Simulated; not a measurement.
# MoS2: other elements on the same sites, part 3 of 4

Aim: put other elements on the sites of MoS2 (S → Te; Mo → Ru), relax each crystal within the symmetry of the start, and see how size, gap and stability follow.

DFT PBEsol, scalar-relativistic, plane waves, PAW. Earlier steps stand in the parts before.

## (6) Relaxing cell and atoms (Te2Mo)

Contents of input.yaml:

```yaml
crystal:
  lattice:
    - [1.7497898731, 1.0102416542, 7.0276699581]
    - [-1.7497898731, 1.0102416542, 7.0276699581]
    - [0.0, -2.0204833085, 7.0276699581]
  atoms:
    - { symbol: Mo, position: [0.9997332849, 0.9997332849, 0.9997332849] }
    - { symbol: Te, position: [0.4186298673, 0.4186298673, 0.4186298673] }
    - { symbol: Te, position: [0.2476378478, 0.2476378478, 0.2476378478] }
basis:
  ecutwfc: 420
kpoints:
  mp_grid: { grid: [12, 12, 12] }
hamiltonian:
  xc: pbesol
scf:
  occupations: { method: gaussian, width: 0.02 }
output:
  forces: true
  stress: true
  eigenvalues: true
  write_density: true
  write_potential: true
  elf: true
  volumetric_format: npy
relax:
  adjacent_minimum: "off"
  f_tol: 0.01
  max_steps: 60
  cell: { stress_tol: 0.1 }
```

Run with:

```sh
> dft run input.yaml --threads 1 --pin off --max-ram 2560MiB --backend cpu --events-out ev --progress --plain --runs-dir out
```

The log of the run:

```text
Warning: RAYON_NUM_THREADS=1 ignored (pool sized by the plan → 1); use --threads N
basis.fft_grid_basis auto: the FFT boxes are laid along the combinations [[1, -1, 0], [0, 1, 0], [0, -1, 1]] of the cell's own vectors, 3.500, 7.312 and 3.500 Å long. The dense box has 24×50×24 points. Along the cell's own vectors, as sized, it would have 50×50×50, 4.34 times as many. Of the 6 symmetry operations that the crystal satisfies within crystal.symmetry.tolerance (time reversal apart; of a slab, those that keep its plane) the dense box along the cell's own vectors carries 6, and the one as laid loses 4 of those. basis.fft_grid_basis: typed keeps the cell's own vectors: state it where this run's energies or levels are differenced outside the engine with another run's, or held beside a run that keeps those vectors. Those combinations have planes normal to reciprocal vector 3, as the cell's own vectors have. Each planar average written beside output.write_density, output.write_potential has a row for each plane of the box: 24. The volumetric files lie along those combinations, not along the cell's own vectors: a cube or XSF file states them, and fields.json those of NumPy files.
Engine: dft, x86_64-unknown-linux-gnu
Pseudopotentials: kind: paw
Pseudopotential: Mo, paw, valence charge 14, recommended cutoff 420 eV (normal), Mo.paw
Pseudopotential: Te, paw, valence charge 16, recommended cutoff 420 eV (normal), Te.paw
Functional definition: PBEsol
  exchange = pbesol_x
  correlation = pbesol_c
Crystal: 3 atoms, lattice volume = 74.537 Å³
Basis set: ecut = 420 eV, 1439 PW (Γ), FFT grids on a1−a2, a2, −a2+a3, exchange–correlation on 48×100×48 points (8 copies of the dense FFT grid, shifted against one another)
Bands: 28, of which v1, the nominal top of the filled ones, is band 23 counted from 1 (22 counted from 0)
Symmetry: 6 space group operations
Space group: R3m (ITA 160), of the structure as read, at distance tolerance 4.2e-5 Å
k-points: 189 of 1728 (time reversal used)
Non-local potential: Mo, projectors of the file, l = 0: 3, l = 1: 2, l = 2: 2, l = 3: 1
Non-local potential: Te, projectors of the file, l = 0: 2, l = 1: 2, l = 2: 2, l = 3: 2
PAW form: soft (Blöchl's): semilocal exchange-correlation on the pseudo side does not see the compensation charge
PAW frozen core: Mo, regenerated for the run's functional, and the local potential with it (the file was generated under x = pbe(κ = 0.804, μ = 0.2195149727645171), c = pbe(β = 0.06672455060314922))
PAW frozen core: Te, regenerated for the run's functional, and the local potential with it (the file was generated under x = pbe(κ = 0.804, μ = 0.2195149727645171), c = pbe(β = 0.06672455060314922))
PAW one-centre angular grid: Mo, 590 points (default); XC on 64 Gauss nodes
PAW one-centre angular grid: Te, 590 points (default); XC on 64 Gauss nodes
Initial density: superposition of atomic densities (neutral atoms: chi_scale 0, normalization atom), corrected by the library's trained network
Initial wavefunctions: pseudopotential atomic-orbital guess
Functional: x = pbesol(κ = 0.804, μ = 0.12345679012345678), c = pbesol(β = 0.046)
SCF iter   1: F=—  HF=-18701.342463 eV  |F-HF|=—  |Δ(HF+E_count)|=         —  Δρ=5.30e-3  dr2=1.27e-2  ethr=1.77e-3  ⟨swp⟩=6.5  Hψ=23415  notcnv=0
preconditioner: auto → Resta (q_TF=auto, 2.517 Å⁻¹)  ε∞=6.9  [insulator: Δε(μ)=0.807 eV  Ē_g=7.535 eV  σ=0.020 eV  W_gap=1.00  n_scr=22 (ndim 8)  ℏωp=18.2 eV  f_vac=0.020  D(μ)=0.00/eV (n_scr^D=0)  ε∞_Penn≈6.9]
SCF iter   2: F=—  HF=-18701.343116 eV  |F-HF|=—  |Δ(HF+E_count)|=   6.53e-4  Δρ=2.78e-3  dr2=4.34e-3  ethr=2.76e-5  ⟨swp⟩=2.3  Hψ=9273  notcnv=0  defer=189
SCF iter   3: F=—  HF=-18701.343517 eV  |F-HF|=—  |Δ(HF+E_count)|=   4.01e-4  Δρ=1.56e-3  dr2=1.08e-3  ethr=9.43e-6  ⟨swp⟩=2.1  Hψ=6669  notcnv=0  defer=189
SCF iter   4: F=—  HF=-18701.343752 eV  |F-HF|=—  |Δ(HF+E_count)|=   2.35e-4  Δρ=2.50e-4  dr2=2.88e-5  ethr=2.36e-6  ⟨swp⟩=2.0  Hψ=6252  notcnv=0  defer=189
SCF iter   5: F=—  HF=-18701.343766 eV  |F-HF|=—  |Δ(HF+E_count)|=   1.39e-5  Δρ=5.24e-5  dr2=2.41e-6  ethr=6.26e-8  ⟨swp⟩=2.0  Hψ=6804  notcnv=0  defer=189
SCF iter   6: F=—  HF=-18701.343767 eV  |F-HF|=—  |Δ(HF+E_count)|=   1.54e-6  Δρ=1.68e-5  dr2=2.13e-7  ethr=5.23e-9  ⟨swp⟩=2.0  Hψ=6519  notcnv=0  defer=189
SCF iter   7: F=-18701.343767 eV  HF=-18701.343767 eV  |F-HF|=2.74e-9  |Δ(HF+E_count)|=   1.12e-7  Δρ=3.58e-6  dr2=9.02e-9  ethr=2.17e-10  ⟨swp⟩=13.1  Hψ=35998  notcnv=0
SCF 1 converged in 7 iterations: F = -18701.343767 eV  dr2 = 9.02e-9
relax step   1: F+E_penalty+E_count = -18701.34376717 eV  Δ(F+E_penalty+E_count) = +0.000e0 eV  max|allowed force component| = 1.403e-2 eV/Å  Δτ_max = 0.0000 Å  P = -0.001 GPa  Ω = 74.537 Å³  (7 SCF iters, dr2 threshold 1.00e-7 eV, accepted)
Crystal: 3 atoms, lattice volume = 74.856 Å³
Basis set: ecut = 420 eV, 1463 PW (Γ), FFT grids on a1−a2, a2, −a2+a3, exchange–correlation on 48×100×48 points (8 copies of the dense FFT grid, shifted against one another)
Initial density: handed on by an earlier stage of this run
Initial wavefunctions: those handed on with the density
iter 1 solved again at ethr=8.63e-7 eV; its pass at ethr=3.10e-3 eV (dr2=3.97e-4 eV) is discarded
SCF iter   1: F=—  HF=-18701.343648 eV  |F-HF|=—  |Δ(HF+E_count)|=         —  Δρ=6.28e-4  dr2=3.76e-4  ethr=8.63e-7  ⟨swp⟩=2.2  Hψ=27161  notcnv=0
preconditioner: auto → Resta (q_TF=auto, 2.516 Å⁻¹)  ε∞=6.9  [insulator: Δε(μ)=0.829 eV  Ē_g=7.522 eV  σ=0.020 eV  W_gap=1.00  n_scr=22 (ndim 8)  ℏωp=18.2 eV  f_vac=0.022  D(μ)=0.00/eV (n_scr^D=0)  ε∞_Penn≈6.9]
SCF iter   2: F=—  HF=-18701.343589 eV  |F-HF|=—  |Δ(HF+E_count)|=   5.86e-5  Δρ=3.07e-4  dr2=1.10e-4  ethr=8.18e-7  ⟨swp⟩=2.1  Hψ=6285  notcnv=0
SCF iter   3: F=—  HF=-18701.343577 eV  |F-HF|=—  |Δ(HF+E_count)|=   1.24e-5  Δρ=1.84e-4  dr2=2.25e-5  ethr=2.39e-7  ⟨swp⟩=2.0  Hψ=5640  notcnv=0
SCF iter   4: F=—  HF=-18701.343573 eV  |F-HF|=—  |Δ(HF+E_count)|=   3.94e-6  Δρ=8.30e-5  dr2=5.02e-6  ethr=4.90e-8  ⟨swp⟩=1.1  Hψ=5305  notcnv=0
SCF iter   5: F=—  HF=-18701.343572 eV  |F-HF|=—  |Δ(HF+E_count)|=   9.33e-7  Δρ=1.85e-5  dr2=3.16e-7  ethr=1.09e-8  ⟨swp⟩=2.6  Hψ=8351  notcnv=0
SCF iter   6: F=—  HF=-18701.343572 eV  |F-HF|=—  |Δ(HF+E_count)|=   1.41e-8  Δρ=3.12e-6  dr2=1.93e-8  ethr=6.88e-10  ⟨swp⟩=2.0  Hψ=6543  notcnv=0
SCF iter   7: F=-18701.343572 eV  HF=-18701.343572 eV  |F-HF|=6.18e-10  |Δ(HF+E_count)|=   3.69e-9  Δρ=8.98e-7  dr2=1.43e-9  ethr=2.67e-11  ⟨swp⟩=8.6  Hψ=29790  notcnv=0
SCF 2 converged in 7 iterations: F = -18701.343572 eV  dr2 = 1.43e-9
relax step   2: F+E_penalty+E_count = -18701.34357195 eV  Δ(F+E_penalty+E_count) = +1.952e-4 eV  max|allowed force component| = 5.007e-2 eV/Å  Δτ_max = 0.0096 Å  P = +0.103 GPa  Ω = 74.856 Å³  energy of the carried Pulay correction = -6.073e-5 eV  (7 SCF iters, dr2 threshold 1.23e-8 eV, rejected (line search))
Crystal: 3 atoms, lattice volume = 74.642 Å³
iter 1 solved again at ethr=3.93e-7 eV; its pass at ethr=3.10e-3 eV (dr2=1.81e-4 eV) is discarded
SCF iter   1: F=—  HF=-18701.343837 eV  |F-HF|=—  |Δ(HF+E_count)|=         —  Δρ=4.26e-4  dr2=1.71e-4  ethr=3.93e-7  ⟨swp⟩=2.2  Hψ=26803  notcnv=0
preconditioner: auto → Resta (q_TF=auto, 2.517 Å⁻¹)  ε∞=6.9  [insulator: Δε(μ)=0.818 eV  Ē_g=7.525 eV  σ=0.020 eV  W_gap=1.00  n_scr=22 (ndim 8)  ℏωp=18.2 eV  f_vac=0.020  D(μ)=0.00/eV (n_scr^D=0)  ε∞_Penn≈6.9]
SCF iter   2: F=—  HF=-18701.343810 eV  |F-HF|=—  |Δ(HF+E_count)|=   2.67e-5  Δρ=2.05e-4  dr2=5.17e-5  ethr=3.71e-7  ⟨swp⟩=2.1  Hψ=6165  notcnv=0
SCF iter   3: F=—  HF=-18701.343802 eV  |F-HF|=—  |Δ(HF+E_count)|=   8.16e-6  Δρ=1.24e-4  dr2=1.04e-5  ethr=1.12e-7  ⟨swp⟩=1.9  Hψ=5594  notcnv=0
SCF iter   4: F=—  HF=-18701.343803 eV  |F-HF|=—  |Δ(HF+E_count)|=   5.47e-7  Δρ=5.59e-5  dr2=2.37e-6  ethr=2.27e-8  ⟨swp⟩=1.0  Hψ=5300  notcnv=0
SCF iter   5: F=—  HF=-18701.343803 eV  |F-HF|=—  |Δ(HF+E_count)|=   7.39e-7  Δρ=1.23e-5  dr2=1.40e-7  ethr=5.16e-9  ⟨swp⟩=2.0  Hψ=6591  notcnv=0
SCF iter   6: F=—  HF=-18701.343803 eV  |F-HF|=—  |Δ(HF+E_count)|=  3.38e-10  Δρ=2.09e-6  dr2=8.63e-9  ethr=3.04e-10  ⟨swp⟩=2.0  Hψ=6659  notcnv=0
SCF iter   7: F=—  HF=-18701.343803 eV  |F-HF|=—  |Δ(HF+E_count)|=   1.12e-9  Δρ=5.88e-7  dr2=7.77e-10  ethr=1.88e-11  ⟨swp⟩=2.2  Hψ=7589  notcnv=0
SCF iter   8: F=-18701.343803 eV  HF=-18701.343803 eV  |F-HF|=1.09e-11  |Δ(HF+E_count)|=  1.49e-10  Δρ=1.23e-7  dr2=1.55e-11  ethr=1.00e-12  ⟨swp⟩=7.1  Hψ=25121  notcnv=0
SCF 3 converged in 8 iterations: F = -18701.343803 eV  dr2 = 1.55e-11
relax step   3: F+E_penalty+E_count = -18701.34380333 eV  Δ(F+E_penalty+E_count) = -3.616e-5 eV  max|allowed force component| = 3.987e-4 eV/Å  Δτ_max = 0.0031 Å  P = +0.021 GPa  Ω = 74.642 Å³  energy of the carried Pulay correction = -2.004e-5 eV  (8 SCF iters, accepted)
Initial wavefunctions: pseudopotential atomic-orbital guess (no wavefunctions were taken with the density)
iter 1 solved again at ethr=1.53e-7 eV; its pass at ethr=3.10e-3 eV (dr2=7.05e-5 eV) is discarded
SCF iter   1: F=—  HF=-18701.343801 eV  |F-HF|=—  |Δ(HF+E_count)|=         —  Δρ=1.03e-4  dr2=1.65e-7  ethr=1.53e-7  ⟨swp⟩=3.9  Hψ=37692  notcnv=0
preconditioner: auto → Resta (q_TF=auto, 2.517 Å⁻¹)  ε∞=6.9  [insulator: Δε(μ)=0.820 eV  Ē_g=7.523 eV  σ=0.020 eV  W_gap=1.00  n_scr=22 (ndim 8)  ℏωp=18.2 eV  f_vac=0.020  D(μ)=0.00/eV (n_scr^D=0)  ε∞_Penn≈6.9]
SCF iter   2: F=—  HF=-18701.343818 eV  |F-HF|=—  |Δ(HF+E_count)|=   1.73e-5  Δρ=5.24e-5  dr2=4.22e-8  ethr=3.58e-10  ⟨swp⟩=2.1  Hψ=9426  notcnv=0
SCF iter   3: F=—  HF=-18701.343824 eV  |F-HF|=—  |Δ(HF+E_count)|=   6.30e-6  Δρ=5.22e-7  dr2=4.52e-10  ethr=9.17e-11  ⟨swp⟩=1.1  Hψ=5304  notcnv=0
SCF iter   4: F=-18701.343824 eV  HF=-18701.343824 eV  |F-HF|=1.46e-11  |Δ(HF+E_count)|=  6.55e-11  Δρ=1.49e-7  dr2=3.05e-11  ethr=1.00e-12  ⟨swp⟩=7.7  Hψ=27659  notcnv=0
SCF 4 converged in 4 iterations: F = -18701.343824 eV  dr2 = 3.05e-11
relax step   4: F+E_penalty+E_count = -18701.34382414 eV  Δ(F+E_penalty+E_count) = -2.081e-5 eV  max|allowed force component| = 3.962e-4 eV/Å  Δτ_max = 0.0000 Å  P = +0.021 GPa  Ω = 74.642 Å³  stress off target by 5.81e-2 GPa  SCF on the basis re-selected at this cell (its energy is not comparable with the rows above)  (4 SCF iters)
basis re-selected at this cell: Δ(F+E_penalty+E_count) = -2.081e-5 eV, ΔP = -0.000 GPa vs the last step (what re-selecting the basis moved, of the pressure what is left beyond the Pulay correction that the steps carried, after the strain that the cell walked since its last selection, with what the two solves' SCF thresholds leave and, on support functions, any second-order correction that the steps lacked; it is no measure of the basis error at this ecutwfc). This SCF's stress stands 5.81e-2 GPa from its target on what of the cell is left free (relax.cell.stress_tol is 1.00e-1 GPa) and its largest allowed force component is 3.96e-4 eV/Å (relax.f_tol is 1.00e-2 eV/Å): within both
SCF converged after 4 iterations
Free energy (F): -18701.343824 eV
Harris-Foulkes:  -18701.343824 eV  (|F-HF|=1.46e-11)
Internal energy: -18701.343824 eV  (E = F + TS)
E sigma→0 (E₀):  -18701.343824 eV
Fermi energy:    12.760330 eV
--- Per-component energies (eV) ---
  E_band       = -574.293621
  E_kinetic    = 805.942958
  E_local      = -3748.323383  (includes V_loc(G=0)·N_el)
  E_nonlocal   = -469.573334
  E_hartree    = 2091.664758
  E_xc         = -430.464384
  E_vxc        = -438.587070  (∫ρ·V_xc dr)
  E_paw        = -12314.330625  (= ΣΔE_a)
  E_vpaw       = -907.081956  (= ΣTr[D̂ρ^β])
  E_aug_tail   = -0.000297  (compensation charges beyond the density's cutoff)
  E_ewald      = -4637.218446
  E_core_change = 0.958930  (= ΣΔE_core)
  E_smearing   = -0.000000  (= −TS)
  E_closure    = 0.000000  (closes the sum)
  Σ components = -18701.343824   (vs F -18701.343824, Δ=0.00e0)
--- Forces (eV/Å), atoms counted from 1 ---
  atom   1  Mo     0.00000000    -0.00000000     0.00032470
  atom   2  Te     0.00000000    -0.00000000     0.00007155
  atom   3  Te    -0.00000000     0.00000000    -0.00039624
  max |Σ_I F_I| component: 9.50e-9 eV/Å
--- Stress (GPa, compression-positive) ---
        0.002389       0.000000       0.000000
        0.000000       0.002389      -0.000000
        0.000000      -0.000000       0.058124
  P = ⅓ Tr σ = 0.0210 GPa (0.210 kbar)
--- Band table (eV; the first three rows and the last of 189) ---
  k-point 0: bands = ["-48.3195", "-24.2394", "-24.2394", "-24.2270", "-24.2270", "-24.1728", "-24.1728", "-24.1621", "-24.1621", "-24.1535", "-24.1417", "-22.5254", "-22.3525", "-22.3525", "-0.7235", "0.6156", "6.4590", "10.5769", "10.5769", "11.2714", "11.3608", "11.3608", "11.9502", "15.3398", "15.3398", "15.8261", "15.8261", "18.0624"]
  k-point 1: bands = ["-48.3188", "-24.2387", "-24.2377", "-24.2282", "-24.2255", "-24.1734", "-24.1734", "-24.1640", "-24.1622", "-24.1527", "-24.1409", "-22.5202", "-22.3627", "-22.3544", "-0.6214", "0.6783", "6.5771", "10.3558", "10.6617", "10.9397", "11.2254", "11.3032", "12.1975", "14.9669", "15.2052", "15.3937", "15.6317", "18.5068"]
  k-point 2: bands = ["-48.3170", "-24.2367", "-24.2332", "-24.2319", "-24.2213", "-24.1750", "-24.1749", "-24.1689", "-24.1627", "-24.1507", "-24.1387", "-22.5062", "-22.3905", "-22.3595", "-0.3239", "0.8605", "6.9077", "9.7625", "10.2526", "10.8850", "10.9109", "11.3336", "12.1026", "14.1702", "14.7290", "15.1150", "15.5620", "18.7757"]
  k-point 188: bands = ["-48.3195", "-24.2396", "-24.2396", "-24.2269", "-24.2269", "-24.1737", "-24.1737", "-24.1611", "-24.1611", "-24.1523", "-24.1429", "-22.5254", "-22.3526", "-22.3526", "-0.4278", "0.1489", "7.6970", "9.2395", "10.5611", "10.5611", "11.3821", "11.3821", "12.3509", "15.5155", "15.5155", "15.6278", "15.6278", "18.5747"]
--- Relaxed structure (3 steps of the walk, 2 accepted, 1 SCFs on fresh bases) ---
  F+E_penalty+E_count = -18701.34382414 eV   max|allowed force component| = 3.962e-4 eV/Å   (the final SCF, on the basis selected at the relaxed cell)
  cell:  # Å, volume = 74.6424 Å³
    - [1.7499681430580576, 1.0103445784511518, 7.036138795683362]
    - [-1.7499681430580576, 1.0103445784511518, 7.036138795683362]
    - [-1.527630830053121e-34, -2.0206891569523635, 7.036138795676173]
  atoms:
    - { symbol: Mo, position: [0.9997315478055652, 0.9997315478055652, 0.9997315478055652] }
    - { symbol: Te, position: [0.4184839182842302, 0.4184839182842302, 0.4184839182842302] }
    - { symbol: Te, position: [0.24778553391020483, 0.24778553391020483, 0.2477855339102048] }
```

Run time: 3.9 min. Hardware: 1 thread of Intel Xeon Platinum 8259CL at 2.50GHz (Skylake/Cascade Lake), shared host; peak memory 0.71 GiB.

Step by step:

```csv
step,energy from step 1 (eV/cell),largest force component (eV/Å),pressure (GPa),volume (Å³)
1,0.0000,0.0140,0.00,74.54
2,0.0002,0.0501,0.10,74.86
3,0.0000,0.0004,0.02,74.64
4,-0.0001,0.0004,0.02,74.64
```

Step 1 is the start. Step 4 repeats the geometry before it on a plane-wave basis chosen anew for that cell, so its energy need not be comparable with the rows above. Step 2 was tried and not accepted.

Lengths and angles in the start's conventional setting:

|  | before | after | change |
| --- | --- | --- | --- |
| a (Å) | 3.500 | 3.500 | 0.0 % |
| b (Å) | 3.500 | 3.500 | 0.0 % |
| c (Å) | 21.083 | 21.108 | +0.1 % |
| volume (Å³/atom) | 24.85 | 24.88 | +0.1 % |
| shortest distance (Å) | 2.707 | 2.706 | 0.0 % |
| space group (0.01 Å) | R3m | R3m | same |

The run keeps the 6 symmetry operations of the start, so it could not have lowered the symmetry.

Axes a, b and c in the maps are those of this run's conventional cell (a, b, c = 3.500, 3.500, 21.108 Å).

Density in a lattice plane of the grid's cell (edges 3.50 and 21.11 Å, at 0.000 of the third edge), which holds Mo and Te.

Ten even steps from '0' (0.02 e/Å³) to '9' (16.48 e/Å³):
```
000000
000000
000000
000000
000000
000000
000000
000000
000000
000000
100000
510001
000000
000000
920002
000000
000000
000000
000000
320002
```
Columns run along the first of these edges and rows up along the second, over one cell in 6 and 20 even steps from the bottom left corner. Atoms in the plane (fractional): Mo at (0.00, 1.00), Te at (1.00, 0.42), Te at (0.00, 0.25).

ELF in the same plane.

Values, 12 rows by 6 columns:
```
0.22 0.40 0.53 0.48 0.53 0.40
0.01 0.03 0.06 0.09 0.06 0.03
0.07 0.27 0.53 0.52 0.53 0.27
0.34 0.27 0.18 0.24 0.18 0.27
0.07 0.27 0.53 0.52 0.53 0.27
0.38 0.19 0.06 0.07 0.06 0.19
0.07 0.21 0.53 0.24 0.53 0.21
0.20 0.21 0.18 0.29 0.18 0.21
0.11 0.21 0.53 0.24 0.53 0.21
0.38 0.19 0.06 0.08 0.06 0.19
0.22 0.40 0.53 0.48 0.53 0.40
0.24 0.74 0.18 0.33 0.18 0.74
```
Columns run along the first of these edges and rows up along the second, over one cell in 6 and 12 even steps from the bottom left corner. Atoms in the plane (fractional): Mo at (0.00, 1.00), Te at (1.00, 0.42), Te at (0.00, 0.25).

Both are smooth fields of the valence electrons: close to the nuclei they are not physical.

Outside the cores ELF peaks at 0.78 beside Te, off the lines to its neighbours, 1.3 Å from Te; 0.64 on the Te–Mo line, 1.2 Å from Te.

## (7) The gap over the whole zone (Te2Mo)

Contents of input.yaml:

```yaml
crystal:
  lattice:
    - [1.7499681431, 1.0103445785, 7.0361387957]
    - [-1.7499681431, 1.0103445785, 7.0361387957]
    - [0.0, -2.020689157, 7.0361387957]
  atoms:
    - { symbol: Mo, position: [0.9997315478, 0.9997315478, 0.9997315478] }
    - { symbol: Te, position: [0.4184839183, 0.4184839183, 0.4184839183] }
    - { symbol: Te, position: [0.2477855339, 0.2477855339, 0.2477855339] }
basis:
  ecutwfc: 420
kpoints:
  mp_grid: { grid: [12, 12, 12] }
  band_path: { path: [VBM, CBM], npoints: 2 }
hamiltonian:
  xc: pbesol
scf:
  occupations: { method: gaussian, width: 0.02 }
output:
  forces: true
  stress: true
  eigenvalues: true
checkpoint:
  read: start.run
  write: ck
  compress: false
  write_wavefunctions: false
  write_every: 100000
```

Run with:

```sh
> dft run input.yaml --threads 1 --pin off --max-ram 2560MiB --backend cpu --events-out ev --progress --plain --runs-dir out
```

The log of the run, cut to the lines that bear on the results:

```text
[...]
SCF converged after 2 iterations
Free energy (F): -18701.343824 eV
[...]
E sigma→0 (E₀):  -18701.343824 eV
Fermi energy:    12.760328 eV
[...]
--- Forces (eV/Å), atoms counted from 1 ---
  atom   1  Mo     0.00000000    -0.00000000     0.00032481
  atom   2  Te     0.00000000     0.00000000     0.00006940
  atom   3  Te     0.00000000     0.00000000    -0.00039420
[...]
--- Stress (GPa, compression-positive) ---
        0.002377       0.000000       0.000000
        0.000000       0.002377      -0.000000
        0.000000       0.000000       0.058115
  P = ⅓ Tr σ = 0.0210 GPa (0.210 kbar)
--- Band table (eV; the first three rows and the last of 189) ---
[...]
```

It took 71 s on 1 thread of Intel Xeon Platinum 8259CL at 2.50GHz (Skylake/Cascade Lake), shared host; peak memory 0.6 GiB.

The edges found: valence top at (0.500, 0.500, 0.500), conduction bottom at (0.000, 0.203, -0.203), gap 0.773 eV.

## (8) Mo → Ru: the starting cell

The start of RuS2: fractional positions of relaxed MoS2, cell scaled by 0.985, a guess from tabulated radii. Atoms that may carry a moment start with parallel spins.

## (9) Quick check of gap, pressure and forces (RuS2)

Contents of input.yaml:

```yaml
crystal:
  lattice:
    - [1.5485820542, 0.8940742659, 6.1932637969]
    - [-1.5485820542, 0.8940742659, 6.1932637969]
    - [0.0, -1.7881485317, 6.1932637969]
  atoms:
    - { symbol: Ru, position: [0.9997682906, 0.9997682906, 0.9997682906], spin: 1.0 }
    - { symbol: S, position: [0.4157504955, 0.4157504955, 0.4157504955] }
    - { symbol: S, position: [0.2504822139, 0.2504822139, 0.2504822139] }
basis:
  ecutwfc: 420
kpoints:
  mp_grid: { grid: [6, 6, 6] }
hamiltonian:
  xc: pbesol
scf:
  occupations: { method: gaussian, width: 0.1 }
  lower_state_search: "off"
output:
  forces: true
  stress: true
  eigenvalues: true
  populations: true
magnetization:
  spin_polarized: true
```

Run with:

```sh
> dft run input.yaml --threads 1 --pin off --max-ram 2560MiB --backend cpu --events-out ev --progress --plain --runs-dir out
```

The log of the run, cut to the lines that bear on the results:

```text
Warning: RAYON_NUM_THREADS=1 ignored (pool sized by the plan → 1); use --threads N
[...]
Pseudopotentials: kind: paw
Pseudopotential: Ru, paw, valence charge 16, recommended cutoff 420 eV (normal), Ru.paw
Pseudopotential: S, paw, valence charge 6, recommended cutoff 420 eV (normal), S.paw
Functional definition: PBEsol
[...]
Crystal: 3 atoms, lattice volume = 51.449 Å³
[...]
  P = ⅓ Tr σ = 3.4326 GPa (34.326 kbar)
--- Band table (eV; the first three rows and the last of 64) ---
  k-point 0 ↑: bands = ["-61.9522", "-32.1112", "-31.8960", "-31.8960", "-4.2893", "-2.6656", "3.8636", "7.1253", "7.1253", "8.0490", "8.0490", "8.8655", "9.6655", "12.7109", "12.7109", "13.1200", "13.1200", "17.0308", "19.0346"]
[...]
--- Löwdin populations: 3 sites ---
  site symbol       q [e]    m [muB]
     0     Ru     15.6810     0.4126
     1      S      6.0480     0.0712
     2      S      6.0435     0.0754
  spilling = 0.008123 (of n_electrons = 28.000000)
```

It took 13 s on 1 thread of Intel Xeon Platinum 8259CL at 2.50GHz (Skylake/Cascade Lake), shared host; peak memory 0.41 GiB.

Site by site:

```
atom  moment in the atom's sphere (μB)  Löwdin electrons
 Ru1                              0.37             15.68
  S2                              0.04              6.05
  S3                              0.04              6.04
```

The Löwdin counts miss 0.23 of the 28 electrons, which the atomic orbitals do not span, so they are no charges.

From the probe: pressure 3.4 GPa, largest force 0.16 eV/Å, gap on this mesh none (metal). The gap decides the next run's mesh: 18×18×18 points.

(Part 3 of 4 ends here.)
